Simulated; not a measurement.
# Te4Mo3: one candidate structure

Where does Te4Mo3 go from the start given, structure reported for this formula (R-3, No. 148)?

Method: DFT PBE, scalar-relativistic, plane waves, PAW.

## (1) The starting structure

Symmetry: R-3, No. 148, trigonal system. The conventional cell has a = 10.179 Å, b = 10.179 Å, c = 11.674 Å, α = 90.00°, β = 90.00°, γ = 120.00°. Around Te (site symmetry 3) lie 3 Mo at 2.73 Å. Around Te (site symmetry 1) lie 4 Mo at 2.72 to 2.82 Å. Mo (site symmetry 1) has 4 Mo at 2.70 to 2.79 Å and 5 Te at 2.72 to 2.82 Å as nearest neighbours.

Coordinates:

```
CELL_PARAMETERS angstrom
5.08950 2.93842 3.89133
-5.08950 2.93842 3.89133
0.00000 -5.87685 3.89133
ATOMIC_POSITIONS crystal
Te 0.29112 0.29112 0.29112
Te 0.70888 0.70888 0.70888
Te 0.87742 0.61856 0.24499
Te 0.24499 0.87742 0.61856
Te 0.61856 0.24499 0.87742
Te 0.12258 0.38144 0.75501
Te 0.75501 0.12258 0.38144
Te 0.38144 0.75501 0.12258
Mo 0.95521 0.25991 0.08152
Mo 0.08152 0.95521 0.25991
Mo 0.25991 0.08152 0.95521
Mo 0.04479 0.74009 0.91848
Mo 0.91848 0.04479 0.74009
Mo 0.74009 0.91848 0.04479
```

## (2) Probe: one point at the start

The input, input.yaml:

```yaml
crystal:
  lattice:
    - [5.0894994403, 2.9384238719, 3.89133]
    - [-5.0894994403, 2.9384238719, 3.89133]
    - [0.0, -5.8768477438, 3.89133]
  atoms:
    - { symbol: Te, position: [0.29112, 0.29112, 0.29112] }
    - { symbol: Te, position: [0.70888, 0.70888, 0.70888] }
    - { symbol: Te, position: [0.87742, 0.61856, 0.24499] }
    - { symbol: Te, position: [0.24499, 0.87742, 0.61856] }
    - { symbol: Te, position: [0.61856, 0.24499, 0.87742] }
    - { symbol: Te, position: [0.12258, 0.38144, 0.75501] }
    - { symbol: Te, position: [0.75501, 0.12258, 0.38144] }
    - { symbol: Te, position: [0.38144, 0.75501, 0.12258] }
    - { symbol: Mo, position: [0.95521, 0.25991, 0.08152] }
    - { symbol: Mo, position: [0.08152, 0.95521, 0.25991] }
    - { symbol: Mo, position: [0.25991, 0.08152, 0.95521] }
    - { symbol: Mo, position: [0.04479, 0.74009, 0.91848] }
    - { symbol: Mo, position: [0.91848, 0.04479, 0.74009] }
    - { symbol: Mo, position: [0.74009, 0.91848, 0.04479] }
basis:
  ecutwfc: 420
kpoints:
  mp_grid: { grid: [3, 3, 3] }
hamiltonian:
  xc: pbe
scf:
  occupations: { method: gaussian, width: 0.1 }
  lower_state_search: "off"
output:
  forces: true
  stress: true
  eigenvalues: true
```

Command:

```
> dft run input.yaml --threads 4 --pin off --max-ram 8192MiB --backend cpu --events-out ev --progress --plain --runs-dir out
```

The program printed (excerpt; [...] marks lines left out):

```text
Warning: RAYON_NUM_THREADS=4 ignored (pool sized by the plan → 4); use --threads N
[...]
Pseudopotentials: kind: paw
Pseudopotential: Te, paw, valence charge 16, recommended cutoff 420 eV (normal), Te.paw
Pseudopotential: Mo, paw, valence charge 14, recommended cutoff 420 eV (normal), Mo.paw
Functional definition: PBE
[...]
Crystal: 14 atoms, lattice volume = 349.172 Å³
Basis set: ecut = 420 eV, 6763 PW (Γ), exchange–correlation on 96×96×96 points (8 copies of the dense FFT grid, shifted against one another)
Bands: 128, of which v1, the nominal top of the filled ones, is band 106 counted from 1 (105 counted from 0)
Symmetry: 6 space group operations
Space group: R-3 (ITA 148), of the structure as read, at distance tolerance 7.0e-5 Å
k-points: 6 of 27
[...]
SCF iter   1: F=—  HF=-85579.115250 eV  |F-HF|=—  |Δ(HF+E_count)|=         —  Δρ=4.69e-3  dr2=7.64e-2  ethr=1.77e-3  ⟨swp⟩=6.0  Hψ=2795  notcnv=0  defer=1
[...]
SCF iter   7: F=-85579.129094 eV  HF=-85579.129094 eV  |F-HF|=4.78e-8  |Δ(HF+E_count)|=   1.24e-7  Δρ=3.71e-6  dr2=8.36e-8  ethr=4.72e-11  ⟨swp⟩=9.0  Hψ=3827  notcnv=0
[...]
SCF converged after 7 iterations
Free energy (F): -85579.129094 eV
[...]
E sigma→0 (E₀):  -85579.102889 eV
Entropy (-TS):   -0.052410 eV (-3.744 meV/atom)
Fermi energy:    12.222471 eV
[...]
--- Forces (eV/Å), atoms counted from 1 ---
  atom   1  Te     0.00000000    -0.00000000     0.25071717
  atom   2  Te    -0.00000000     0.00000000    -0.25071717
  atom   3  Te     0.02463265    -0.15762884     0.00751307
  atom   4  Te     0.12419426     0.10014692     0.00751307
  atom   5  Te    -0.14882691     0.05748192     0.00751307
  atom   6  Te    -0.02463265     0.15762884    -0.00751307
  atom   7  Te    -0.12419426    -0.10014692    -0.00751307
  atom   8  Te     0.14882691    -0.05748192    -0.00751307
[...]
--- Stress (GPa, compression-positive) ---
        2.596232       0.000000       0.000000
       -0.000000       2.596232       0.000000
        0.000000       0.000000       3.006871
  P = ⅓ Tr σ = 2.7331 GPa (27.331 kbar)
--- Band table (eV; the first three rows and the last of 6) ---
[...]
```

It took 4.4 s on 4 threads of Arm Neoverse V1, shared host; peak memory 1.2 GiB.

Read-out: pressure 2.7 GPa, largest force 0.25 eV/Å, gap on this mesh 0.07 eV. The gap decides the next run's mesh: 6×6×6 points and a smearing of 0.01 eV.

## (3) Full relaxation

Edit input.yaml of step 2 so:

```diff
@@ -23,3 +23,3 @@
 kpoints:
-  mp_grid: { grid: [3, 3, 3] }
+  mp_grid: { grid: [6, 6, 6] }
 hamiltonian:
@@ -27,4 +27,3 @@
 scf:
-  occupations: { method: gaussian, width: 0.1 }
-  lower_state_search: "off"
+  occupations: { method: gaussian, width: 0.01 }
 output:
@@ -33 +32,6 @@
   eigenvalues: true
+relax:
+  adjacent_minimum: "off"
+  f_tol: 0.01
+  max_steps: 80
+  cell: { stress_tol: 0.05 }
```

Command:

```
> dft run input.yaml --threads 4 --pin off --max-ram 8192MiB --backend cpu --events-out ev --progress --plain --runs-dir out
```

The program printed:

```text
Warning: RAYON_NUM_THREADS=4 ignored (pool sized by the plan → 4); use --threads N
Engine: dft, aarch64-unknown-linux-gnu
Pseudopotentials: kind: paw
Pseudopotential: Te, paw, valence charge 16, recommended cutoff 420 eV (normal), Te.paw
Pseudopotential: Mo, paw, valence charge 14, recommended cutoff 420 eV (normal), Mo.paw
Functional definition: PBE
  parameter kappa = 0.804
  parameter beta = 0.06672455060314922
  exchange = pbe_x(kappa = kappa, mu = beta*pi^2/3)
  correlation = pbe_c(beta = beta)
Crystal: 14 atoms, lattice volume = 349.172 Å³
Basis set: ecut = 420 eV, 6763 PW (Γ), exchange–correlation on 96×96×96 points (8 copies of the dense FFT grid, shifted against one another)
Bands: 128, of which v1, the nominal top of the filled ones, is band 106 counted from 1 (105 counted from 0)
Symmetry: 6 space group operations
Space group: R-3 (ITA 148), of the structure as read, at distance tolerance 7.0e-5 Å
k-points: 40 of 216
Non-local potential: Te, projectors of the file, l = 0: 2, l = 1: 2, l = 2: 2, l = 3: 2
Non-local potential: Mo, projectors of the file, l = 0: 3, l = 1: 2, l = 2: 2, l = 3: 1
PAW form: soft (Blöchl's): semilocal exchange-correlation on the pseudo side does not see the compensation charge
PAW one-centre angular grid: Te, 590 points (default); XC on 64 Gauss nodes
PAW one-centre angular grid: Mo, 590 points (default); XC on 64 Gauss nodes
Initial density: superposition of atomic densities (neutral atoms: chi_scale 0, normalization atom), corrected by the library's trained network
Initial wavefunctions: pseudopotential atomic-orbital guess
Functional: x = pbe(κ = 0.804, μ = 0.2195149727645171), c = pbe(β = 0.06672455060314922)
SCF iter   1: F=—  HF=-85579.098903 eV  |F-HF|=—  |Δ(HF+E_count)|=         —  Δρ=4.76e-3  dr2=6.58e-2  ethr=1.77e-3  ⟨swp⟩=6.0  Hψ=18305  notcnv=0  defer=28
preconditioner: auto → Resta (q_TF=auto, 2.511 Å⁻¹)  ε∞=8.2  [insulator: Δε(μ)=0.031 eV  Ē_g=6.784 eV  σ=0.010 eV  W_gap=0.97  n_scr=86 (ndim 8)  ℏωp=18.2 eV  f_vac=0.047  D(μ)=1.17/eV (n_scr^D=0)  ε∞_Penn≈8.2]
SCF iter   2: F=—  HF=-85579.107039 eV  |F-HF|=—  |Δ(HF+E_count)|=   8.14e-3  Δρ=2.63e-3  dr2=1.13e-2  ethr=3.10e-5  ⟨swp⟩=2.2  Hψ=7838  notcnv=0  defer=647
SCF iter   3: F=—  HF=-85579.112463 eV  |F-HF|=—  |Δ(HF+E_count)|=   5.42e-3  Δρ=9.52e-4  dr2=3.38e-3  ethr=5.31e-6  ⟨swp⟩=2.0  Hψ=6083  notcnv=0  defer=647
SCF iter   4: F=—  HF=-85579.113131 eV  |F-HF|=—  |Δ(HF+E_count)|=   6.68e-4  Δρ=1.74e-4  dr2=1.52e-4  ethr=1.59e-6  ⟨swp⟩=2.0  Hψ=6065  notcnv=0  defer=647
SCF iter   5: F=—  HF=-85579.113196 eV  |F-HF|=—  |Δ(HF+E_count)|=   6.50e-5  Δρ=4.68e-5  dr2=1.11e-5  ethr=7.15e-8  ⟨swp⟩=2.0  Hψ=6153  notcnv=0  defer=647
SCF iter   6: F=—  HF=-85579.113504 eV  |F-HF|=—  |Δ(HF+E_count)|=   3.08e-4  Δρ=1.61e-5  dr2=1.61e-6  ethr=5.24e-9  ⟨swp⟩=2.0  Hψ=6151  notcnv=0  defer=647
SCF iter   7: F=—  HF=-85579.113506 eV  |F-HF|=—  |Δ(HF+E_count)|=   1.50e-6  Δρ=5.01e-6  dr2=2.23e-7  ethr=7.60e-10  ⟨swp⟩=2.0  Hψ=6149  notcnv=0  defer=647
SCF iter   8: F=-85579.113506 eV  HF=-85579.113506 eV  |F-HF|=1.44e-8  |Δ(HF+E_count)|=   1.96e-7  Δρ=1.94e-6  dr2=3.12e-8  ethr=4.72e-11  ⟨swp⟩=10.1  Hψ=20207  notcnv=0
SCF 1 converged in 8 iterations: F = -85579.113506 eV  dr2 = 3.12e-8
relax step   1: F+E_penalty+E_count = -85579.11350608 eV  Δ(F+E_penalty+E_count) = +0.000e0 eV  max|allowed force component| = 2.546e-1 eV/Å  Δτ_max = 0.0000 Å  P = +2.794 GPa  Ω = 349.172 Å³  (8 SCF iters, dr2 threshold 1.00e-7 eV, accepted)
[... from here on, the SCF cycles and remarks between the steps are left out ...]
relax step   2: F+E_penalty+E_count = -85579.02506531 eV  Δ(F+E_penalty+E_count) = +8.844e-2 eV  max|allowed force component| = 3.622e-1 eV/Å  Δτ_max = 0.1321 Å  P = -3.226 GPa  Ω = 398.352 Å³  energy of the carried Pulay correction = -9.081e-3 eV  (8 SCF iters, dr2 threshold 1.40e-6 eV, rejected (line search))
relax step   3: F+E_penalty+E_count = -85579.26638216 eV  Δ(F+E_penalty+E_count) = -1.529e-1 eV  max|allowed force component| = 6.576e-2 eV/Å  Δτ_max = 0.0595 Å  P = -0.224 GPa  Ω = 370.242 Å³  energy of the carried Pulay correction = -4.042e-3 eV  (10 SCF iters, accepted)
relax step   4: F+E_penalty+E_count = -85579.26684014 eV  Δ(F+E_penalty+E_count) = -4.580e-4 eV  max|allowed force component| = 8.534e-2 eV/Å  Δτ_max = 0.0129 Å  P = +0.185 GPa  Ω = 370.081 Å³  energy of the carried Pulay correction = -4.012e-3 eV  (6 SCF iters, dr2 threshold 2.70e-7 eV, accepted)
relax step   5: F+E_penalty+E_count = -85579.26895368 eV  Δ(F+E_penalty+E_count) = -2.114e-3 eV  max|allowed force component| = 2.018e-2 eV/Å  Δτ_max = 0.0072 Å  P = -0.045 GPa  Ω = 370.024 Å³  energy of the carried Pulay correction = -4.001e-3 eV  (5 SCF iters, dr2 threshold 4.55e-7 eV, accepted)
relax step   6: F+E_penalty+E_count = -85579.26928528 eV  Δ(F+E_penalty+E_count) = -3.316e-4 eV  max|allowed force component| = 4.351e-3 eV/Å  Δτ_max = 0.0027 Å  P = +0.001 GPa  Ω = 369.993 Å³  energy of the carried Pulay correction = -3.995e-3 eV  (5 SCF iters, dr2 threshold 4.51e-8 eV, accepted)
relax step   7: F+E_penalty+E_count = -85579.27301179 eV  Δ(F+E_penalty+E_count) = -3.727e-3 eV  max|allowed force component| = 4.205e-3 eV/Å  Δτ_max = 0.0000 Å  P = -0.003 GPa  Ω = 369.993 Å³  stress off target by 1.83e-2 GPa  SCF on the basis re-selected at this cell (its energy is not comparable with the rows above)  (7 SCF iters)
basis re-selected at this cell: Δ(F+E_penalty+E_count) = -3.727e-3 eV, ΔP = -0.005 GPa vs the last step (what re-selecting the basis moved, of the pressure what is left beyond the Pulay correction that the steps carried, after the strain that the cell walked since its last selection, with what the two solves' SCF thresholds leave and, on support functions, any second-order correction that the steps lacked; it is no measure of the basis error at this ecutwfc). The dense FFT grid was sized anew with the basis: this SCF ran on 50×50×50 points, the steps before it on 48×48×48, so part of this shift can come from that change (see relax.cell in the input reference). This SCF's stress stands 1.83e-2 GPa from its target on what of the cell is left free (relax.cell.stress_tol is 5.00e-2 GPa) and its largest allowed force component is 4.21e-3 eV/Å (relax.f_tol is 1.00e-2 eV/Å): within both
SCF converged after 7 iterations
Free energy (F): -85579.273012 eV
Harris-Foulkes:  -85579.273012 eV  (|F-HF|=8.73e-11)
Internal energy: -85579.272809 eV  (E = F + TS)
E sigma→0 (E₀):  -85579.272911 eV
Entropy (-TS):   -0.000202 eV (-0.014 meV/atom)
Fermi energy:    11.173376 eV
--- Per-component energies (eV) ---
  E_band       = -2859.242553
  E_kinetic    = 4096.512450
  E_local      = -20881.124419  (includes V_loc(G=0)·N_el)
  E_nonlocal   = -1617.649058
  E_hartree    = 10830.717063
  E_xc         = -2094.958573
  E_vxc        = -2207.057378  (∫ρ·V_xc dr)
  E_paw        = -56511.889219  (= ΣΔE_a)
  E_vpaw       = -3911.357194  (= ΣTr[D̂ρ^β])
  E_aug_tail   = -0.001262  (compensation charges beyond the density's cutoff)
  E_ewald      = -19400.879792
  E_smearing   = -0.000202  (= −TS)
  E_closure    = 0.000000  (closes the sum)
  Σ components = -85579.273012   (vs F -85579.273012, Δ=0.00e0)
--- Forces (eV/Å), atoms counted from 1 ---
  atom   1  Te    -0.00000000    -0.00000000    -0.00022317
  atom   2  Te    -0.00000000     0.00000000     0.00022317
  atom   3  Te     0.00032060     0.00102892     0.00073846
  atom   4  Te    -0.00105137    -0.00023681     0.00073846
  atom   5  Te     0.00073077    -0.00079211     0.00073846
  atom   6  Te    -0.00032060    -0.00102892    -0.00073846
  atom   7  Te     0.00105137     0.00023681    -0.00073846
  atom   8  Te    -0.00073077     0.00079211    -0.00073846
  atom   9  Mo    -0.00420506    -0.00108687    -0.00208076
  atom  10  Mo     0.00304379    -0.00309826    -0.00208076
  atom  11  Mo     0.00116128     0.00418513    -0.00208076
  atom  12  Mo     0.00420506     0.00108687     0.00208076
  atom  13  Mo    -0.00304379     0.00309826     0.00208076
  atom  14  Mo    -0.00116128    -0.00418513     0.00208076
  max |Σ_I F_I| component: 1.73e-18 eV/Å
--- Stress (GPa, compression-positive) ---
        0.004065       0.000000       0.000000
       -0.000000       0.004065       0.000000
        0.000000       0.000000      -0.018276
  P = ⅓ Tr σ = -0.0034 GPa (-0.034 kbar)
--- Band table (eV; the first three rows and the last of 40) ---
  k-point 0: bands = ["-49.4467", "-49.3464", "-49.3216", "-49.3216", "-49.2728", "-49.2728", "-25.3718", "-25.3705", "-25.3705", "-25.3678", "-25.3666", "-25.3666", "-25.3594", "-25.3583", "-25.3583", "-25.3579", "-25.3578", "-25.3578", "-25.3503", "-25.3464", "-25.3464", "-25.3463", "-25.3448", "-25.3448", "-25.3135", "-25.3135", "-25.3123", "-25.3117", "-25.3117", "-25.3112", "-25.3079", "-25.3077", "-25.3065", "-25.3065", "-25.3059", "-25.3059", "-25.2604", "-25.2604", "-25.2602", "-25.2602", "-25.2435", "-25.2435", "-25.2429", "-25.2429", "-25.2367", "-25.2364", "-23.9317", "-23.8029", "-23.7580", "-23.7487", "-23.7487", "-23.7391", "-23.7391", "-23.4309", "-23.4309", "-23.3742", "-23.2173", "-23.2173", "-23.2052", "-23.2009", "-23.1284", "-23.1284", "-23.1246", "-23.1246", "-0.9963", "0.2443", "0.2443", "0.3732", "0.5158", "0.5334", "0.5334", "0.8527", "6.2732", "6.2732", "6.4547", "6.8445", "6.8445", "6.9490", "7.3309", "7.4232", "7.4831", "7.4831", "7.8860", "7.8860", "8.0237", "8.3158", "8.3158", "8.5560", "8.9759", "8.9759", "9.4159", "9.5702", "9.5708", "9.5708", "9.7804", "9.8497", "9.8497", "9.9407", "9.9407", "10.2285", "10.3388", "10.3388", "10.6097", "10.9862", "10.9862", "11.0930", "11.7524", "11.7524", "12.7908", "12.7908", "12.8675", "12.8675", "13.1618", "13.2926", "13.6839", "13.8438", "13.8438", "14.0943", "14.0943", "14.2291", "14.3228", "14.3228", "14.3879", "14.7219", "14.7219", "15.5209", "15.5787", "16.6616"]
[... 3 lines left out ...]
--- Relaxed structure (6 steps of the walk, 5 accepted, 1 SCFs on fresh bases) ---
  F+E_penalty+E_count = -85579.27301179 eV   max|allowed force component| = 4.205e-3 eV/Å   (the final SCF, on the basis selected at the relaxed cell)
  cell:  # Å, volume = 369.9933 Å³
    - [5.1710697075884715, 2.9855184876745233, 3.994316012540832]
    - [-5.1710697075884715, 2.9855184876745233, 3.994316012540832]
    - [1.3442190846768672e-17, -5.971036975349047, 3.994316012540832]
  atoms:
    - { symbol: Te, position: [0.2845879813817818, 0.2845879813817818, 0.2845879813817818] }
    - { symbol: Te, position: [0.7154120186182181, 0.7154120186182181, 0.7154120186182181] }
    - { symbol: Te, position: [0.8823089048833326, 0.6176562704124033, 0.24052691355528794] }
    - { symbol: Te, position: [0.2405269135552877, 0.8823089048833326, 0.6176562704124033] }
    - { symbol: Te, position: [0.6176562704124033, 0.24052691355528788, 0.8823089048833324] }
    - { symbol: Te, position: [0.11769109511666748, 0.38234372958759666, 0.7594730864447121] }
    - { symbol: Te, position: [0.7594730864447122, 0.11769109511666742, 0.38234372958759666] }
    - { symbol: Te, position: [0.38234372958759666, 0.7594730864447121, 0.11769109511666753] }
    - { symbol: Mo, position: [0.9529241414547853, 0.25228074756851876, 0.08062996887754686] }
    - { symbol: Mo, position: [0.08062996887754664, 0.9529241414547853, 0.2522807475685187] }
    - { symbol: Mo, position: [0.2522807475685187, 0.0806299688775467, 0.9529241414547855] }
    - { symbol: Mo, position: [0.04707585854521468, 0.7477192524314812, 0.9193700311224531] }
    - { symbol: Mo, position: [0.9193700311224533, 0.047075858545214455, 0.7477192524314812] }
    - { symbol: Mo, position: [0.7477192524314813, 0.9193700311224533, 0.047075858545214455] }
```

It took 4 min on 4 threads of Arm Neoverse V1, shared host; peak memory 2 GiB.

Relaxation path:

| step | E - E(step 1) (eV/cell) | largest force component (eV/Å) | pressure (GPa) | volume (Å³) |
| --- | --- | --- | --- | --- |
| 1 | 0.0000 | 0.2546 | 2.79 | 349.17 |
| 2 | 0.0884 | 0.3622 | -3.23 | 398.35 |
| 3 | -0.1529 | 0.0658 | -0.22 | 370.24 |
| 4 | -0.1533 | 0.0853 | 0.18 | 370.08 |
| 5 | -0.1554 | 0.0202 | -0.05 | 370.02 |
| 6 | -0.1558 | 0.0044 | 0.00 | 369.99 |
| 7 | -0.1595 | 0.0042 | 0.00 | 369.99 |

Step 1 is the start. Step 7 repeats the geometry before it on a plane-wave basis chosen anew for that cell, so its energy need not be comparable with the rows above. Step 2 was tried and not accepted.

|  | before | after | change |
| --- | --- | --- | --- |
| a (Å) | 7.048 | 7.184 | +1.9 % |
| b (Å) | 7.048 | 7.184 | +1.9 % |
| c (Å) | 7.048 | 7.184 | +1.9 % |
| α (°) | 92.45 | 92.08 | -0.4 % |
| β (°) | 92.45 | 92.08 | -0.4 % |
| γ (°) | 92.45 | 92.08 | -0.4 % |
| volume (Å³/atom) | 24.94 | 26.43 | +6.0 % |
| shortest distance (Å) | 2.699 | 2.691 | -0.3 % |
| space group (0.01 Å) | R-3 | R-3 | same |

The run keeps the 6 symmetry operations of the start, so it could not have lowered the symmetry.

## (4) A further run, with the input changed

The input, input.yaml:

```yaml
crystal:
  lattice:
    - [5.1710697076, 2.9855184877, 3.9943160125]
    - [-5.1710697076, 2.9855184877, 3.9943160125]
    - [0.0, -5.9710369753, 3.9943160125]
  atoms:
    - { symbol: Te, position: [0.2845879814, 0.2845879814, 0.2845879814] }
    - { symbol: Te, position: [0.7154120186, 0.7154120186, 0.7154120186] }
    - { symbol: Te, position: [0.8823089049, 0.6176562704, 0.2405269136] }
    - { symbol: Te, position: [0.2405269136, 0.8823089049, 0.6176562704] }
    - { symbol: Te, position: [0.6176562704, 0.2405269136, 0.8823089049] }
    - { symbol: Te, position: [0.1176910951, 0.3823437296, 0.7594730864] }
    - { symbol: Te, position: [0.7594730864, 0.1176910951, 0.3823437296] }
    - { symbol: Te, position: [0.3823437296, 0.7594730864, 0.1176910951] }
    - { symbol: Mo, position: [0.9529241415, 0.2522807476, 0.0806299689] }
    - { symbol: Mo, position: [0.0806299689, 0.9529241415, 0.2522807476] }
    - { symbol: Mo, position: [0.2522807476, 0.0806299689, 0.9529241415] }
    - { symbol: Mo, position: [0.0470758585, 0.7477192524, 0.9193700311] }
    - { symbol: Mo, position: [0.9193700311, 0.0470758585, 0.7477192524] }
    - { symbol: Mo, position: [0.7477192524, 0.9193700311, 0.0470758585] }
basis:
  ecutwfc: 420
kpoints:
  mp_grid: { grid: [6, 6, 6] }
hamiltonian:
  xc: pbe
scf:
  occupations: { method: gaussian, width: 0.01 }
output:
  forces: true
  eigenvalues: true
  stress: true
total_charge: -1
```

Command:

```
> dft run input.yaml --threads 4 --pin off --max-ram 8192MiB --backend cpu --events-out ev --progress --plain --runs-dir out
```

The program printed (excerpt; [...] marks lines left out):

```text
Warning: RAYON_NUM_THREADS=4 ignored (pool sized by the plan → 4); use --threads N
[...]
Pseudopotentials: kind: paw
Pseudopotential: Te, paw, valence charge 16, recommended cutoff 420 eV (normal), Te.paw
Pseudopotential: Mo, paw, valence charge 14, recommended cutoff 420 eV (normal), Mo.paw
Functional definition: PBE
[...]
Crystal: 14 atoms, lattice volume = 369.993 Å³
Basis set: ecut = 420 eV, 7189 PW (Γ), exchange–correlation on 100×100×100 points (8 copies of the dense FFT grid, shifted against one another)
Bands: 128, of which v1, the nominal top of the filled ones, is band 107 counted from 1 (106 counted from 0)
Symmetry: 6 space group operations
Space group: R-3 (ITA 148), of the structure as read, at distance tolerance 7.2e-5 Å
k-points: 40 of 216
[...]
SCF converged after 8 iterations
Free energy (F): -85567.977661 eV
[...]
E sigma→0 (E₀):  -85567.977373 eV
Entropy (-TS):   -0.000575 eV (-0.041 meV/atom)
Fermi energy:    11.377401 eV
[...]
--- Forces (eV/Å), atoms counted from 1 ---
  atom   1  Te     0.00000000    -0.00000000    -0.00170853
  atom   2  Te    -0.00000000     0.00000000     0.00170853
  atom   3  Te    -0.06747423    -0.00862376     0.03660352
  atom   4  Te     0.04120551    -0.05412252     0.03660352
  atom   5  Te     0.02626872     0.06274628     0.03660352
  atom   6  Te     0.06747423     0.00862376    -0.03660352
  atom   7  Te    -0.04120551     0.05412252    -0.03660352
  atom   8  Te    -0.02626872    -0.06274628    -0.03660352
[...]
--- Stress (GPa, compression-positive) ---
       -0.200389      -0.000002       0.000000
        0.000002      -0.200389      -0.000000
       -0.000000      -0.000000      -0.738977
  P = ⅓ Tr σ = -0.3799 GPa (-3.799 kbar)
--- Band table (eV; the first three rows and the last of 40) ---
[...]
```

It took 33 s on 4 threads of Arm Neoverse V1, shared host; peak memory 2 GiB.

## (5) A look at that input

This run ends as converged. Convergence says nothing about whether the input makes sense.

In the input, total_charge is -1. With this charge the calculation describes a differently charged system.

To undo it: delete total_charge (the default then holds).

| run | ending | energy change | pressure (GPa) | gap (eV) | force (eV/Å) | cycles | time |
| --- | --- | --- | --- | --- | --- | --- | --- |
| step 3 | converged | - | 0.0 | 0.02 | 0.00 | - | 4 min |
| altered | converged | not comparable | -0.4 | 0.00 | 0.17 | 8 | 33 s |

A change of charge puts the total energy on another scale; the pressure goes from 0.0 to -0.4 GPa and the largest force goes from 0.00 to 0.17 eV/Å. A charged periodic cell is neutralised by a uniform background, so its energy and pressure also depend on the cell's size.

(Continued in part 2 of 2.)
